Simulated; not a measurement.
# SrCl2: energies, forces and stress near the listed structure

Aim: see how energy, forces, stress and gap of SrCl2 answer to moves of single atoms, random distortions, further strains and shifts, swapped elements, distortions that keep the symmetry, other functionals. Nothing is relaxed unless a step says so.

Computed with an electronic-structure code (DFT PBE, scalar-relativistic, plane waves, PAW, unless a step's input says otherwise).

1 further run of the same task is left out (set aside as unsound or not needed).

## Step 1: The starting structure

Symmetry: Fm-3m, No. 225, cubic system. The conventional cell has a = 6.971 Å, b = 6.971 Å, c = 6.971 Å, α = 90.00°, β = 90.00°, γ = 90.00°. Sr (site symmetry m-3m) is surrounded by 8 Cl at 3.02 Å. Cl (site symmetry -43m) has 4 Sr at 3.02 Å as nearest neighbours.

Structure file:

```xyz
3
Lattice="0.0000 3.4855 3.4855 3.4855 0.0000 3.4855 3.4855 3.4855 0.0000" Properties=species:S:1:pos:R:3 pbc="T T T"
Sr    0.0000    0.0000    0.0000
Cl    1.7428    1.7428    1.7428
Cl    5.2283    5.2283    5.2283
```

The structure comes from the Crystallography Open Database.

## Step 2: One atom moved

Against the listed cell: atom 1 (Sr) moved by 0.09 Å.

Contents of input.yaml:

```yaml
crystal:
  lattice:
    - [0.0, 3.4855, 3.4855]
    - [3.4855, 0.0, 3.4855]
    - [3.4855, 3.4855, 0.0]
  atoms:
    - { symbol: Sr, position: [0.0129106298, -0.0129106298, 0.0129106298] }
    - { symbol: Cl, position: [0.25, 0.25, 0.25] }
    - { symbol: Cl, position: [0.75, 0.75, 0.75] }
basis:
  ecutwfc: 420
kpoints:
  mp_grid: { grid: [6, 6, 6] }
hamiltonian:
  xc: pbe
scf:
  occupations: { method: gaussian, width: 0.02 }
output:
  forces: true
  stress: true
  eigenvalues: true
```

The log of the run (excerpt; [...] marks lines left out):

```text
Warning: RAYON_NUM_THREADS=1 ignored (pool sized by the plan → 1); use --threads N
[...]
Pseudopotentials: kind: paw
Pseudopotential: Sr, paw, valence charge 10, recommended cutoff 420 eV (normal), Sr.paw
Pseudopotential: Cl, paw, valence charge 7, recommended cutoff 420 eV (normal), Cl.paw
Functional definition: PBE
[...]
Crystal: 3 atoms, lattice volume = 84.689 Å³
Basis set: ecut = 420 eV, 1639 PW (Γ), exchange–correlation on 72×72×72 points (8 copies of the dense FFT grid, shifted against one another)
Bands: 16, of which v1, the nominal top of the filled ones, is band 12 counted from 1 (11 counted from 0)
Symmetry: 8 space group operations
Space group: I4mm (ITA 107), of the structure as read, at distance tolerance 4.4e-5 Å
k-points: 30 of 216 (time reversal used)
[...]
SCF iter   1: F=—  HF=-5710.711185 eV  |F-HF|=—  |Δ(HF+E_count)|=         —  Δρ=3.47e-4  dr2=4.72e-5  ethr=1.77e-3  ⟨swp⟩=9.6  Hψ=3562  notcnv=0
[...]
SCF iter   6: F=-5710.712576 eV  HF=-5710.712576 eV  |F-HF|=1.14e-9  |Δ(HF+E_count)|=   1.81e-8  Δρ=1.56e-6  dr2=1.64e-9  ethr=4.94e-11  ⟨swp⟩=2.1  Hψ=1591  notcnv=0
[...]
SCF converged after 6 iterations
Free energy (F): -5710.712576 eV
[...]
E sigma→0 (E₀):  -5710.712576 eV
Fermi energy:    5.801011 eV
[...]
--- Forces (eV/Å), atoms counted from 1 ---
  atom   1  Sr    -0.00000000    -0.24323083     0.00000000
  atom   2  Cl     0.00000000     0.12161966     0.00000000
  atom   3  Cl     0.00000000     0.12161966    -0.00000000
[...]
--- Stress (GPa, compression-positive) ---
        1.196691      -0.000000       0.000000
       -0.000000       1.144045       0.000000
        0.000000       0.000000       1.196691
  P = ⅓ Tr σ = 1.1791 GPa (11.791 kbar)
--- Band table (eV; the first three rows and the last of 30) ---
  k-point 0: bands = ["-29.6866", "-11.6891", "-11.6851", "-11.6851", "-10.1822", "-9.3359", "0.9964", "0.9964", "0.9967", "2.7786", "2.7842", "2.7842", "8.4727", "9.2193", "9.2538", "11.9903"]
[...]
```

It took 4.5 s on 1 thread of an Arm CPU, shared host; peak memory 0.34 GiB.

## Step 3: Substitution of an element, cell strained: Cl → Br, first probe

What differs from the listed cell: Br takes all sites of Cl, and lengths are scaled by 1.054 as a first guess of the size; strain xx, yy, zz, yz, xz, xy = -1.8, -1.8, -1.8, +0.0, +0.0, +0.0 %.

Contents of input.yaml:

```yaml
crystal:
  lattice:
    - [0.0, 3.6092658071, 3.6092658071]
    - [3.6092658071, 0.0, 3.6092658071]
    - [3.6092658071, 3.6092658071, 0.0]
  atoms:
    - { symbol: Sr, position: [0.0, 0.0, 0.0] }
    - { symbol: Br, position: [0.25, 0.25, 0.25] }
    - { symbol: Br, position: [0.75, 0.75, 0.75] }
basis:
  ecutwfc: 420
kpoints:
  mp_grid: { grid: [4, 4, 4] }
hamiltonian:
  xc: pbe
scf:
  occupations: { method: gaussian, width: 0.1 }
output:
  forces: true
  stress: true
  eigenvalues: true
```

The log of the run (excerpt; [...] marks lines left out):

```text
Warning: RAYON_NUM_THREADS=1 ignored (pool sized by the plan → 1); use --threads N
[...]
[... 2 set-up lines as earlier in the session ...]
Pseudopotential: Br, paw, valence charge 7, recommended cutoff 420 eV (normal), Br.paw
[... 1 set-up line as earlier in the session ...]
[...]
Crystal: 3 atoms, lattice volume = 94.034 Å³
Basis set: ecut = 420 eV, 1837 PW (Γ), exchange–correlation on 72×72×72 points (8 copies of the dense FFT grid, shifted against one another)
Bands: 16, of which v1, the nominal top of the filled ones, is band 12 counted from 1 (11 counted from 0)
Symmetry: 48 space group operations
Space group: Fm-3m (ITA 225), of the structure as read, at distance tolerance 4.5e-5 Å
k-points: 8 of 64
[...]
SCF iter   1: F=—  HF=-9116.906635 eV  |F-HF|=—  |Δ(HF+E_count)|=         —  Δρ=6.10e-4  dr2=4.74e-4  ethr=1.77e-3  ⟨swp⟩=9.9  Hψ=944  notcnv=0
[...]
SCF iter   6: F=-9116.908706 eV  HF=-9116.908706 eV  |F-HF|=1.36e-10  |Δ(HF+E_count)|=   6.34e-9  Δρ=1.84e-7  dr2=2.12e-11  ethr=3.69e-12  ⟨swp⟩=3.0  Hψ=520  notcnv=0
[...]
SCF converged after 6 iterations
Free energy (F): -9116.908706 eV
[...]
E sigma→0 (E₀):  -9116.908706 eV
Fermi energy:    6.272399 eV
[...]
--- Forces (eV/Å), atoms counted from 1 ---
  atom   1  Sr    -0.00000000     0.00000000    -0.00000000
  atom   2  Br     0.00000000    -0.00000000    -0.00000000
  atom   3  Br     0.00000000    -0.00000000    -0.00000000
[...]
--- Stress (GPa, compression-positive) ---
        3.289531      -0.000000       0.000000
        0.000000       3.289531      -0.000000
       -0.000000       0.000000       3.289531
  P = ⅓ Tr σ = 3.2895 GPa (32.895 kbar)
--- Band table (eV; the first three rows and the last of 8) ---
  k-point 0: bands = ["-29.5395", "-11.5576", "-11.5576", "-11.5576", "-9.7017", "-8.7801", "1.5305", "1.5305", "1.5305", "3.5990", "3.5990", "3.5990", "8.4914", "9.0995", "9.0995", "11.5953"]
[...]
```

It took 1.1 s on 1 thread of an Arm CPU, shared host; peak memory 0.3 GiB.

## Step 4: One element swapped, cell strained: Cl → Br

input.yaml: that of step 3 with these lines changed.

```diff
@@ -12,3 +12,3 @@
 kpoints:
-  mp_grid: { grid: [4, 4, 4] }
+  mp_grid: { grid: [6, 6, 6] }
 hamiltonian:
@@ -16,3 +16,3 @@
 scf:
-  occupations: { method: gaussian, width: 0.1 }
+  occupations: { method: gaussian, width: 0.02 }
 output:
```

The log of the run (excerpt; [...] marks lines left out):

```text
Warning: RAYON_NUM_THREADS=1 ignored (pool sized by the plan → 1); use --threads N
[...]
[... 4 set-up lines as earlier in the session ...]
[...]
Crystal: 3 atoms, lattice volume = 94.034 Å³
Basis set: ecut = 420 eV, 1837 PW (Γ), exchange–correlation on 72×72×72 points (8 copies of the dense FFT grid, shifted against one another)
Bands: 16, of which v1, the nominal top of the filled ones, is band 12 counted from 1 (11 counted from 0)
[... 2 set-up lines as earlier in the session ...]
k-points: 16 of 216
[...]
SCF iter   1: F=—  HF=-9116.907431 eV  |F-HF|=—  |Δ(HF+E_count)|=         —  Δρ=5.81e-4  dr2=4.12e-4  ethr=1.77e-3  ⟨swp⟩=9.9  Hψ=1895  notcnv=0
[...]
SCF iter   6: F=-9116.908918 eV  HF=-9116.908918 eV  |F-HF|=1.44e-9  |Δ(HF+E_count)|=   4.68e-8  Δρ=4.96e-7  dr2=2.08e-10  ethr=1.81e-11  ⟨swp⟩=3.0  Hψ=1065  notcnv=0
[...]
SCF converged after 6 iterations
Free energy (F): -9116.908918 eV
[...]
E sigma→0 (E₀):  -9116.908918 eV
Fermi energy:    6.272328 eV
[...]
--- Forces (eV/Å), atoms counted from 1 ---
  atom   1  Sr    -0.00000000     0.00000000     0.00000000
  atom   2  Br     0.00000000    -0.00000000     0.00000000
  atom   3  Br     0.00000000     0.00000000     0.00000000
[...]
--- Stress (GPa, compression-positive) ---
        3.288420      -0.000000      -0.000000
       -0.000000       3.288420      -0.000000
        0.000000      -0.000000       3.288420
  P = ⅓ Tr σ = 3.2884 GPa (32.884 kbar)
--- Band table (eV; the first three rows and the last of 16) ---
  k-point 0: bands = ["-29.5394", "-11.5574", "-11.5574", "-11.5574", "-9.7019", "-8.7803", "1.5304", "1.5304", "1.5304", "3.5988", "3.5988", "3.5988", "8.4913", "9.0995", "9.0995", "11.5952"]
[...]
```

Wall time 1.7 s (1 thread of an Arm CPU, shared host); peak memory 0.32 GiB.

## Step 5: Random moves and strain, cell strained

Against the listed cell: strain xx, yy, zz, yz, xz, xy = -1.0, -3.6, -0.2, -1.7, -0.1, -0.3 %; atoms moved by 0.10 Å root mean square, at most 0.13 Å.

Contents of input.yaml:

```yaml
crystal:
  lattice:
    - [-0.01498765, 3.29965314, 3.41899666]
    - [3.44451052, -0.07005855, 3.47406756]
    - [3.43851546, 3.34872898, -0.06406349]
  atoms:
    - { symbol: Sr, position: [-0.0174781237, 0.0089685841, 0.0126782384] }
    - { symbol: Cl, position: [0.2736953091, 0.2223253479, 0.2506283173] }
    - { symbol: Cl, position: [0.7437828145, 0.768706068, 0.7366934443] }
basis:
  ecutwfc: 420
kpoints:
  mp_grid: { grid: [6, 6, 6] }
hamiltonian:
  xc: pbe
scf:
  occupations: { method: gaussian, width: 0.02 }
output:
  forces: true
  stress: true
  eigenvalues: true
```

The log of the run (excerpt; [...] marks lines left out):

```text
Warning: RAYON_NUM_THREADS=1 ignored (pool sized by the plan → 1); use --threads N
[...]
[... 4 set-up lines as earlier in the session ...]
[...]
Crystal: 3 atoms, lattice volume = 80.580 Å³
Basis set: ecut = 420 eV, 1559 PW (Γ), exchange–correlation on 64×72×72 points (8 copies of the dense FFT grid, shifted against one another)
Bands: 16, of which v1, the nominal top of the filled ones, is band 12 counted from 1 (11 counted from 0)
Symmetry: 1 space group operations
Space group: P1 (ITA 1), of the structure as read, at distance tolerance 4.3e-5 Å
k-points: 112 of 216 (time reversal used)
[...]
SCF iter   1: F=—  HF=-5710.560568 eV  |F-HF|=—  |Δ(HF+E_count)|=         —  Δρ=4.13e-4  dr2=6.23e-5  ethr=1.77e-3  ⟨swp⟩=10.0  Hψ=13475  notcnv=0
[...]
SCF iter   6: F=-5710.561943 eV  HF=-5710.561943 eV  |F-HF|=2.51e-9  |Δ(HF+E_count)|=   2.77e-8  Δρ=2.29e-6  dr2=4.19e-9  ethr=1.35e-10  ⟨swp⟩=3.0  Hψ=7256  notcnv=0
[...]
SCF converged after 6 iterations
Free energy (F): -5710.561943 eV
[...]
E sigma→0 (E₀):  -5710.561943 eV
Fermi energy:    6.432048 eV
[...]
--- Forces (eV/Å), atoms counted from 1 ---
  atom   1  Sr    -0.43978754     0.11014447     0.29342732
  atom   2  Cl     0.59904876    -0.48787341    -0.06543292
  atom   3  Cl    -0.15924431     0.37773001    -0.22800205
[...]
--- Stress (GPa, compression-positive) ---
        3.476396       0.263634      -1.083412
        0.263634       5.197419       1.498179
       -1.083412       1.498179       3.042001
  P = ⅓ Tr σ = 3.9053 GPa (39.053 kbar)
--- Band table (eV; the first three rows and the last of 112) ---
  k-point 0: bands = ["-29.0218", "-11.0828", "-11.0527", "-11.0481", "-9.8582", "-8.8770", "1.2052", "1.2848", "1.4153", "3.1140", "3.2042", "3.4492", "9.0874", "9.6238", "9.8568", "12.3998"]
[...]
```

Wall time 15 s (1 thread of an Arm CPU, shared host); peak memory 0.43 GiB.

(Continued in part 2 of 2.)
